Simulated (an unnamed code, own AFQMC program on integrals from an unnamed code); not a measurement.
# AlBGeH (quartet): quantum Monte Carlo beside coupled cluster at scale of all distances = 1.771, cc-pVDZ

Aim: compute AlBGeH (quartet) with auxiliary-field quantum Monte Carlo on the same integrals as coupled cluster, and set the energies side by side.

The runs use the unnamed code, Gaussian basis, and an in-house AFQMC program on its integrals; all values are calculated; cc-pVDZ, frozen cores.

Plan: PBE (unrestricted); r2SCAN (unrestricted); PBE0 (unrestricted); B3LYP (unrestricted); wB97M-V (unrestricted); B2PLYP (unrestricted); CCSD(T) on UHF; Phaseless AFQMC, CISD trial on UHF; Phaseless AFQMC, single-determinant trial on UHF.

## 1. The geometry

The geometry derives from a PBE0/def2-TZVP stationary point (not a proven minimum). All distances are scaled together. No spin-orbit coupling is included. The filled d shell of Ge counts as core when cores are frozen.

4 atoms, charge 0, spin multiplicity 4.

Atoms are counted from 1 here; the program's logs count them from 0.

No contacts short enough for the rule that draws bonds.

## 2. PBE (unrestricted)

Input file in.yaml:

```yaml
crystal:
  periodic: [false, false, false]
  atoms:
    - {symbol: Al, position_ang: [0.000000, 0.400891, 3.021159]}
    - {symbol: Ge, position_ang: [0.000000, 0.250969, -1.314844]}
    - {symbol: B, position_ang: [0.000000, -2.772738, 0.755514]}
    - {symbol: H, position_ang: [0.000000, 0.921742, 5.780956]}
basis:
  gaussian: {orbitals: cc-pVDZ}
magnetization: {spin_polarized: true, initial_magnetization: 3}
hamiltonian: {xc: {name: PBE}}
output: {orbitals: {seedname: orbitals}}
```

The run is started by

```console
$ dft run in.yaml --threads 1 --pin off --events-out ev --progress --plain --max-ram 1382MiB
```

The program printed:

```text
Functional definition: PBE
  name "PBE"
  cite "Perdew, Burke & Ernzerhof, Phys. Rev. Lett. 77, 3865 (1996) doi:10.1103/PhysRevLett.77.3865"
  parent pbe
  parameter kappa = 0.804
  parameter beta = 0.06672455060314922
  exchange = pbe_x(kappa = kappa, mu = beta*pi^2/3)
  correlation = pbe_c(beta = beta)
840 factors; their error is unknown
mean field evaluation 1: about -63779.2297 eV, gradient 1.6e1 eV
mean field evaluation 2: about -63740.5500 eV, gradient 4.5e1 eV
mean field evaluation 4: about -63777.1068 eV, gradient 1.7e1 eV
mean field evaluation 8: about -63783.1013 eV, gradient 3.7e-1 eV
mean field evaluation 16: about -63783.0721 eV, gradient 3.8e-4 eV
mean field evaluation 32: about -63783.0277 eV, gradient 1.2e0 eV
mean field evaluation 64: about -63782.9314 eV, gradient 3.0e0 eV
mean field evaluation 96: about -63782.7271 eV, gradient 4.5e-1 eV
mean field evaluation 128: about -63778.0530 eV, gradient 1.6e1 eV
mean field evaluation 160: about -63781.1864 eV, gradient 5.4e0 eV
mean field -63783.07209150 eV, -2343.9846656437 hartree, gradient 3.1e-6 eV, S^2 3.877103; 12 other end points of the search recorded, 0 dependent functions left out
reference -63783.07213565 eV, -2343.9846672661 hartree; 27, 24 occupied and 37, 40 virtual orbitals, 840 factors
Total energy: -63783.07213565 eV, -2343.9846672661 hartree
```

It took 45 s on 1 thread of Arm Neoverse N1, shared host.

From the report: ⟨S²⟩ of the determinant 3.877 (pure quartet: 3.75).

## 3. r2SCAN (unrestricted)

Changes to in.yaml since step 2:

```diff
@@ -10,3 +10,2 @@
 magnetization: {spin_polarized: true, initial_magnetization: 3}
-hamiltonian: {xc: {name: PBE}}
-output: {orbitals: {seedname: orbitals}}
+hamiltonian: {xc: {name: r2SCAN}}
```

Launched as before.

The program printed (excerpt; [...] marks lines left out):

```text
Functional definition: r2SCAN
  name "r2SCAN"
  cite "Furness, Kaplan, Ning, Perdew & Sun, J. Phys. Chem. Lett. 11, 8208 (2020) doi:10.1021/acs.jpclett.0c02405"
  cite "Furness, Kaplan, Ning, Perdew & Sun, J. Phys. Chem. Lett. 11, 9248 (2020) doi:10.1021/acs.jpclett.0c03077"
  parent r2scan
[...]
840 factors; their error is unknown
[...]
mean field -63794.56662641 eV, -2344.4070820102 hartree, gradient 3.1e-6 eV, S^2 4.378531; 13 other end points of the search recorded, 0 dependent functions left out
reference -63794.56664297 eV, -2344.4070826190 hartree; 27, 24 occupied and 37, 40 virtual orbitals, 840 factors
Total energy: -63794.56664297 eV, -2344.4070826190 hartree
```

It took 2.3 min on 1 thread of Arm Neoverse N1, shared host.

From the report: ⟨S²⟩ of the determinant 4.379 (pure quartet: 3.75). The determinant is far from a pure spin state, so its energy mixes those of several spin states (harmless only where they are near-degenerate, as at dissociation).

## 4. PBE0 (unrestricted)

Changes to in.yaml since step 3:

```diff
@@ -10,2 +10,3 @@
 magnetization: {spin_polarized: true, initial_magnetization: 3}
-hamiltonian: {xc: {name: r2SCAN}}
+hamiltonian: {xc: {name: PBE0}}
+output: {orbitals: {seedname: orbitals}}
```

Launched as before.

The program printed (excerpt; [...] marks lines left out):

```text
Functional definition: PBE0
  name "PBE0"
  cite "Adamo & Barone, J. Chem. Phys. 110, 6158 (1999) doi:10.1063/1.478522"
  cite "Perdew, Burke & Ernzerhof, Phys. Rev. Lett. 77, 3865 (1996) doi:10.1103/PhysRevLett.77.3865"
  parent pbe
[...]
686 factors; integrals over basis functions are off by at most 6.8e-4 eV
[...]
mean field -63784.81827121 eV, -2344.0488365643 hartree, gradient 9.3e-6 eV, S^2 4.015314; 12 other end points of the search recorded, 0 dependent functions left out
reference -63784.81830419 eV, -2344.0488377762 hartree; 27, 24 occupied and 37, 40 virtual orbitals, 686 factors
Total energy: -63784.81830419 eV, -2344.0488377762 hartree
```

Run time: 56 s. Hardware: 1 thread of Arm Neoverse N1, shared host.

From the report: ⟨S²⟩ of the determinant 4.015 (pure quartet: 3.75).

## 5. B3LYP (unrestricted)

Changes to in.yaml since step 4:

```diff
@@ -10,3 +10,2 @@
 magnetization: {spin_polarized: true, initial_magnetization: 3}
-hamiltonian: {xc: {name: PBE0}}
-output: {orbitals: {seedname: orbitals}}
+hamiltonian: {xc: {name: B3LYP}}
```

Launched as before.

The program printed (excerpt; [...] marks lines left out):

```text
Functional definition: B3LYP
  name "B3LYP"
  cite "Stephens, Devlin, Chabalowski & Frisch, J. Phys. Chem. 98, 11623 (1994) doi:10.1021/j100096a001"
  cite "Becke, Phys. Rev. A 38, 3098 (1988) doi:10.1103/PhysRevA.38.3098"
  cite "Lee, Yang & Parr, Phys. Rev. B 37, 785 (1988) doi:10.1103/PhysRevB.37.785"
  cite "Vosko, Wilk & Nusair, Can. J. Phys. 58, 1200 (1980) doi:10.1139/p80-159"
[...]
686 factors; integrals over basis functions are off by at most 6.8e-4 eV
[...]
mean field -63798.36276004 eV, -2344.5465873480 hartree, gradient 8.9e-6 eV, S^2 3.946167; 7 other end points of the search recorded, 0 dependent functions left out
reference -63798.36303393 eV, -2344.5465974132 hartree; 27, 24 occupied and 37, 40 virtual orbitals, 686 factors
Total energy: -63798.36303393 eV, -2344.5465974132 hartree
```

Wall time 56 s (1 thread of Arm Neoverse N1, shared host).

From the report: ⟨S²⟩ of the determinant 3.946 (pure quartet: 3.75).

## 6. wB97M-V (unrestricted)

Changes to in.yaml since step 5:

```diff
@@ -10,2 +10,3 @@
 magnetization: {spin_polarized: true, initial_magnetization: 3}
-hamiltonian: {xc: {name: B3LYP}}
+hamiltonian: {xc: {name: wB97M-V}}
+output: {orbitals: {seedname: orbitals}}
```

The command is unchanged.

The program printed (excerpt; [...] marks lines left out):

```text
Functional definition: wB97M-V
  name "wB97M-V"
  cite "Mardirossian & Head-Gordon, J. Chem. Phys. 144, 214110 (2016) doi:10.1063/1.4952647"
  cite "Becke, J. Chem. Phys. 107, 8554 (1997) doi:10.1063/1.475007"
  cite "Vydrov & Van Voorhis, J. Chem. Phys. 133, 244103 (2010) doi:10.1063/1.3521275"
  # Of w^i u^j: cxij and so on, Table III.
[...]
  gx(w, u) = 1 - cx + cx01*u + cx10*w
  gss(w, u) = css00 + css04*u^4 + css10*w + css20*w^2 + css43*w^4*u^3
  gos(w, u) = cos00 + cos10*w + (cos20 + cos21*u)*w^2 + (cos60 + cos61*u)*w^6
[...]
      + integral(e_c_pw_mod_opposite_spin*gos(b97_w_opposite, b97_u_opposite)) + vv10(b, c)
686 factors; integrals over basis functions are off by at most 6.8e-4 eV
213 factors; integrals over basis functions are off by at most 1.7e-5 eV
[...]
mean field -63792.31030920 eV, -2344.3241638822 hartree, gradient 7.2e-6 eV, S^2 3.784487; 5 other end points of the search recorded, 0 dependent functions left out
reference -63792.31035626 eV, -2344.3241656115 hartree; 27, 24 occupied and 37, 40 virtual orbitals, 686 factors
Total energy: -63792.31035626 eV, -2344.3241656115 hartree
```

Wall time 85 s (1 thread of Arm Neoverse N1, shared host); peak memory 0.31 GiB.

From the report: ⟨S²⟩ of the determinant 3.784 (pure quartet: 3.75).

## 7. B2PLYP (unrestricted)

Changes to in.yaml since step 6:

```diff
@@ -10,3 +10,3 @@
 magnetization: {spin_polarized: true, initial_magnetization: 3}
-hamiltonian: {xc: {name: wB97M-V}}
-output: {orbitals: {seedname: orbitals}}
+hamiltonian: {xc: {name: B2PLYP}}
+correlation: {electrons: outside_noble_gas}
```

The command is unchanged.

The program printed (excerpt; [...] marks lines left out):

```text
Functional definition: B2PLYP
  name "B2PLYP"
  cite "Grimme, J. Chem. Phys. 124, 034108 (2006) doi:10.1063/1.2148954"
  cite "Becke, Phys. Rev. A 38, 3098 (1988) doi:10.1103/PhysRevA.38.3098"
  cite "Lee, Yang & Parr, Phys. Rev. B 37, 785 (1988) doi:10.1103/PhysRevB.37.785"
[...]
686 factors; integrals over basis functions are off by at most 6.8e-4 eV
[...]
mean field -63779.51787590 eV, -2343.8540506295 hartree, gradient 9.8e-7 eV, S^2 4.115790; 11 other end points of the search recorded, 0 dependent functions left out
20 core orbitals not correlated: weight in the atoms' cores, before any rotation towards them, 1.000 or more for the frozen orbitals, at most 0.000 for the correlated occupied ones
reference -63779.51804918 eV, -2343.8540569972 hartree; 7, 4 occupied and 37, 40 virtual orbitals, 686 factors
second order -4.60457428 eV of doubles, -0.00000000 eV of singles
Total energy: -63780.76128423 eV, -2343.8997450428 hartree
```

Run time: 67 s. Hardware: 1 thread of Arm Neoverse N1, shared host.

From the report: ⟨S²⟩ of the determinant 4.116 (pure quartet: 3.75).

## 8. CCSD(T) on UHF

Changes to in.yaml since step 7:

```diff
@@ -10,3 +10,2 @@
 magnetization: {spin_polarized: true, initial_magnetization: 3}
-hamiltonian: {xc: {name: B2PLYP}}
-correlation: {electrons: outside_noble_gas}
+correlation: {method: ccsd_t, electrons: outside_noble_gas, hamiltonian_folder: ham}
```

The command is unchanged.

The program printed (excerpt; [...] marks lines left out):

```text
Functional definition: HF
  name "HF"
  cite "Fock, Z. Phys. 61, 126 (1930) doi:10.1007/BF01340294"
  parent pbe
[...]
686 factors; integrals over basis functions are off by at most 6.8e-4 eV
[...]
mean field -63734.89292495 eV, -2342.2141139299 hartree, gradient 2.6e-6 eV, S^2 4.509379; 41 other end points of the search recorded, 0 dependent functions left out
determinant -63734.89292495 eV, -2342.2141139299 hartree, with singles and doubles -63739.82982195 eV, -2342.3955415482 hartree
determinant -63734.88481548 eV, -2342.2138159123 hartree, with singles and doubles -63739.90447316 eV, -2342.3982849295 hartree
determinant -63734.85975964 eV, -2342.2128951271 hartree, with singles and doubles -63739.86402884 eV, -2342.3967986282 hartree
determinant -63734.85326575 eV, -2342.2126564813 hartree, with singles and doubles -63739.79325170 eV, -2342.3941976163 hartree
[...]
determinant -63734.64834890 eV, -2342.2051259260 hartree, with singles and doubles -63739.87226687 eV, -2342.3971013704 hartree
determinant -63734.60713981 eV, -2342.2036115197 hartree, with singles and doubles -63739.83017537 eV, -2342.3955545361 hartree
determinant -63734.60608613 eV, -2342.2035727976 hartree, with singles and doubles -63739.75413678 eV, -2342.3927601696 hartree
determinant -63734.32648783 eV, -2342.1932977495 hartree, with singles and doubles -63739.52041940 eV, -2342.3841712141 hartree
20 core orbitals not correlated: weight in the atoms' cores, before any rotation towards them, 1.000 or more for the frozen orbitals, at most 0.000 for the correlated occupied ones
reference -63734.88481548 eV, -2342.2138159123 hartree; 7, 4 occupied and 37, 40 virtual orbitals, 686 factors
second order -3.23170039 eV of doubles, -0.00000000 eV of singles
cycle   1  -5.09596920 eV  change    2.1e-7 eV  update   7.4e-6
perturbative correction -0.15037994 eV, -0.0055263610 hartree
Total energy: -63740.13116462 eV, -2342.4066156870 hartree
```

Wall time 4 min (1 thread of Arm Neoverse N1, shared host).

From the report: ⟨S²⟩ of the determinant 4.415 (pure quartet: 3.75); correlation -5.2463 eV; T1 0.081; largest double amplitude 0.11. The determinant is far from a pure spin state, so its energy mixes those of several spin states (harmless only where they are near-degenerate, as at dissociation).

This run also writes the integrals to the folder ham.

## 9. Phaseless AFQMC, CISD trial on UHF

It reads the integrals that the CCSD(T) run on this determinant wrote.

The run is started by

```console
$ afqmc ham --method phaseless --trial cisd --walkers 60 --populations 1 --least-time 40 --time-step 0.005 --steps-per-block 50 --equilibration-blocks 40 --max-blocks 300 --target-error 0.0008 --factor-cut 1e-05 --start spin_pure --seed 4625 --release-times 0.24,0.51,0.99,1.62,2.4 --release-step 0.03 --release-every 4 --taylor-order 6
```

The program printed:

```text
orbitals 44  electrons 7 4  factors 287 of 686
reference energy -2342.21381591 Eh
CCSD correlation -0.18727333 Eh in 46 cycles, weight of the determinant in the CISD state 0.6676
energy of the start -2342.364324 Eh
 block  time / (1/Eh)  mean weight  energy / Eh
     1     0.250  0.9975  -2342.371776
     2     0.500  1.0008  -2342.377978
     3     0.750  0.9995  -2342.383565
     4     1.000  0.9999  -2342.387451
     5     1.250  0.9990  -2342.391421
     6     1.500  1.0005  -2342.395087
     7     1.750  0.9984  -2342.397381
     8     2.000  1.0010  -2342.399753
     9     2.250  1.0007  -2342.400935
    10     2.500  0.9992  -2342.406307
    11     2.750  1.0003  -2342.407805
    16     4.000  0.9987  -2342.403198
    21     5.250  0.9986  -2342.419423
    26     6.500  1.0006  -2342.405708
    31     7.750  1.0015  -2342.413747
    36     9.000  0.9995  -2342.411485
    41    10.250  1.0011  -2342.403784
    46    11.500  1.0006  -2342.409691
    51    12.750  0.9997  -2342.406071
    56    14.000  0.9993  -2342.408235
    61    15.250  1.0008  -2342.407102
    66    16.500  0.9970  -2342.405665
    71    17.750  0.9977  -2342.400852
    76    19.000  0.9991  -2342.407030
    81    20.250  1.0015  -2342.406535
    86    21.500  0.9991  -2342.405138
    91    22.750  0.9994  -2342.405791
    96    24.000  1.0002  -2342.409345
   101    25.250  0.9979  -2342.408890
   106    26.500  1.0009  -2342.414063
   111    27.750  0.9999  -2342.409055
   116    29.000  0.9993  -2342.409077
   121    30.250  0.9991  -2342.402960
   126    31.500  0.9990  -2342.415079
   131    32.750  0.9989  -2342.407545
   136    34.000  0.9999  -2342.407496
   141    35.250  1.0016  -2342.412408
   146    36.500  1.0037  -2342.407681
   151    37.750  0.9994  -2342.406663
   156    39.000  1.0006  -2342.400605
   161    40.250  0.9994  -2342.414549
   166    41.500  0.9990  -2342.405401
   171    42.750  1.0018  -2342.405266
   176    44.000  1.0003  -2342.406785
   181    45.250  0.9998  -2342.401577
   186    46.500  1.0025  -2342.400358
   191    47.750  0.9966  -2342.404496
   196    49.000  0.9987  -2342.419449
blocks merged  error / Eh  count
     1  0.000392  160
     2  0.000469  80
     4  0.000555  40
     8  0.000641  20
    16  0.000782  10
released: time / (1/Eh)  energy / Eh  error  mean overlap
  0.24  -2342.407582  0.000751  0.9875
  0.51  -2342.407711  0.000947  1.0000
  0.99  -2342.408585  0.001097  0.9928
  1.62  -2342.411351  0.001509  0.9943
  2.40  -2342.412179  0.001960  0.9477
energy -2342.406715 +/- 0.000641 Eh
```

Energy -63740.1339 ± 0.0174 eV. Caveats: constraint bias not in the error.

## 10. Phaseless AFQMC, single-determinant trial on UHF

It reads the integrals that the CCSD(T) run on this determinant wrote.

The run is started by

```console
$ afqmc ham --method phaseless --trial hf --walkers 120 --populations 1 --least-time 40 --time-step 0.005 --steps-per-block 20 --equilibration-blocks 160 --max-blocks 600 --target-error 0.0024000000000000002 --factor-cut 1e-05 --start spin_pure --seed 7628 --taylor-order 6
```

The program printed:

```text
orbitals 44  electrons 7 4  factors 287 of 686
reference energy -2342.21381591 Eh
CCSD correlation -0.18727333 Eh in 46 cycles, weight of the determinant in the CISD state 0.6676
energy of the start -2342.223221 Eh
 block  time / (1/Eh)  mean weight  energy / Eh
     1     0.100  1.0013  -2342.242901
     2     0.200  1.0002  -2342.258616
     3     0.300  1.0015  -2342.272035
     4     0.400  1.0014  -2342.284521
     5     0.500  1.0014  -2342.295247
     6     0.600  1.0008  -2342.306568
     7     0.700  1.0012  -2342.314776
     8     0.800  0.9988  -2342.325458
     9     0.900  0.9995  -2342.330931
    10     1.000  0.9999  -2342.337577
    15     1.500  1.0005  -2342.362221
    29     2.900  0.9993  -2342.380525
    43     4.300  1.0003  -2342.391879
    57     5.700  0.9981  -2342.412127
    71     7.100  0.9996  -2342.417599
    85     8.500  0.9986  -2342.411021
    99     9.900  1.0002  -2342.407597
   113    11.300  1.0010  -2342.408221
   127    12.700  0.9996  -2342.404291
   141    14.100  0.9983  -2342.400855
   155    15.500  0.9974  -2342.392186
   169    16.900  1.0017  -2342.400660
   183    18.300  1.0014  -2342.396544
   197    19.700  0.9983  -2342.408083
   211    21.100  1.0003  -2342.393896
   225    22.500  0.9995  -2342.397939
   239    23.900  1.0006  -2342.373269
   253    25.300  1.0006  -2342.382872
   267    26.700  1.0009  -2342.392196
   281    28.100  1.0006  -2342.384152
   295    29.500  1.0030  -2342.413107
   309    30.900  0.9991  -2342.398163
   323    32.300  1.0024  -2342.389529
   337    33.700  1.0007  -2342.373778
   351    35.100  1.0004  -2342.379034
   365    36.500  0.9980  -2342.378532
   379    37.900  1.0014  -2342.399455
   393    39.300  0.9997  -2342.412360
   407    40.700  1.0009  -2342.393587
   421    42.100  1.0037  -2342.400749
   435    43.500  0.9997  -2342.398596
   449    44.900  1.0023  -2342.393557
   463    46.300  1.0016  -2342.387001
   477    47.700  0.9937  -2342.378881
   491    49.100  0.9970  -2342.403331
   505    50.500  0.9989  -2342.377733
   519    51.900  1.0005  -2342.379396
   533    53.300  0.9995  -2342.423119
   547    54.700  0.9993  -2342.388654
blocks merged  error / Eh  count
     1  0.000583  400
     2  0.000775  200
     4  0.001035  100
     8  0.001306  50
    16  0.001642  25
    32  0.001963  12
energy -2342.392801 +/- 0.001642 Eh
```

Energy -63739.7552 ± 0.0447 eV. The run doesn't count as converged. Caveats: constraint bias not in the error; error not settled.

## 11. AFQMC on the ladder

On the UHF determinant, counted from CCSD(T) (a yardstick, not exact):

| level | energy (eV) | from CCSD(T) (kJ/mol) | statistical error (kJ/mol) |
| --- | --- | --- | --- |
| HF | -63734.8848 | +506.2 |  |
| MP2 | -63738.1165 | +194.4 |  |
| CCSD | -63739.9808 | +14.5 |  |
| CCSD(T) | -63740.1312 | 0.0 |  |
| Phaseless AFQMC, CISD trial, step 0.005, 60 walkers | -63740.1339 | -0.3 | 1.7 |

The functionals' totals stand on their own zeros and serve differences with other points: PBE -63783.072 eV; r2SCAN -63794.567 eV; PBE0 -63784.818 eV; B3LYP -63798.363 eV; wB97M-V -63792.310 eV; B2PLYP -63780.761 eV.

## 12. Outcome

```
                                       quantity              value
Phaseless AFQMC, CISD trial on UHF from CCSD(T)  -0.3 ± 1.7 kJ/mol
```

On UHF the phaseless walk with the CISD trial lies -0.3 kJ/mol from CCSD(T), within three error bars. Error bars are statistical and leave out the constraint, the time step and what remains of the start.
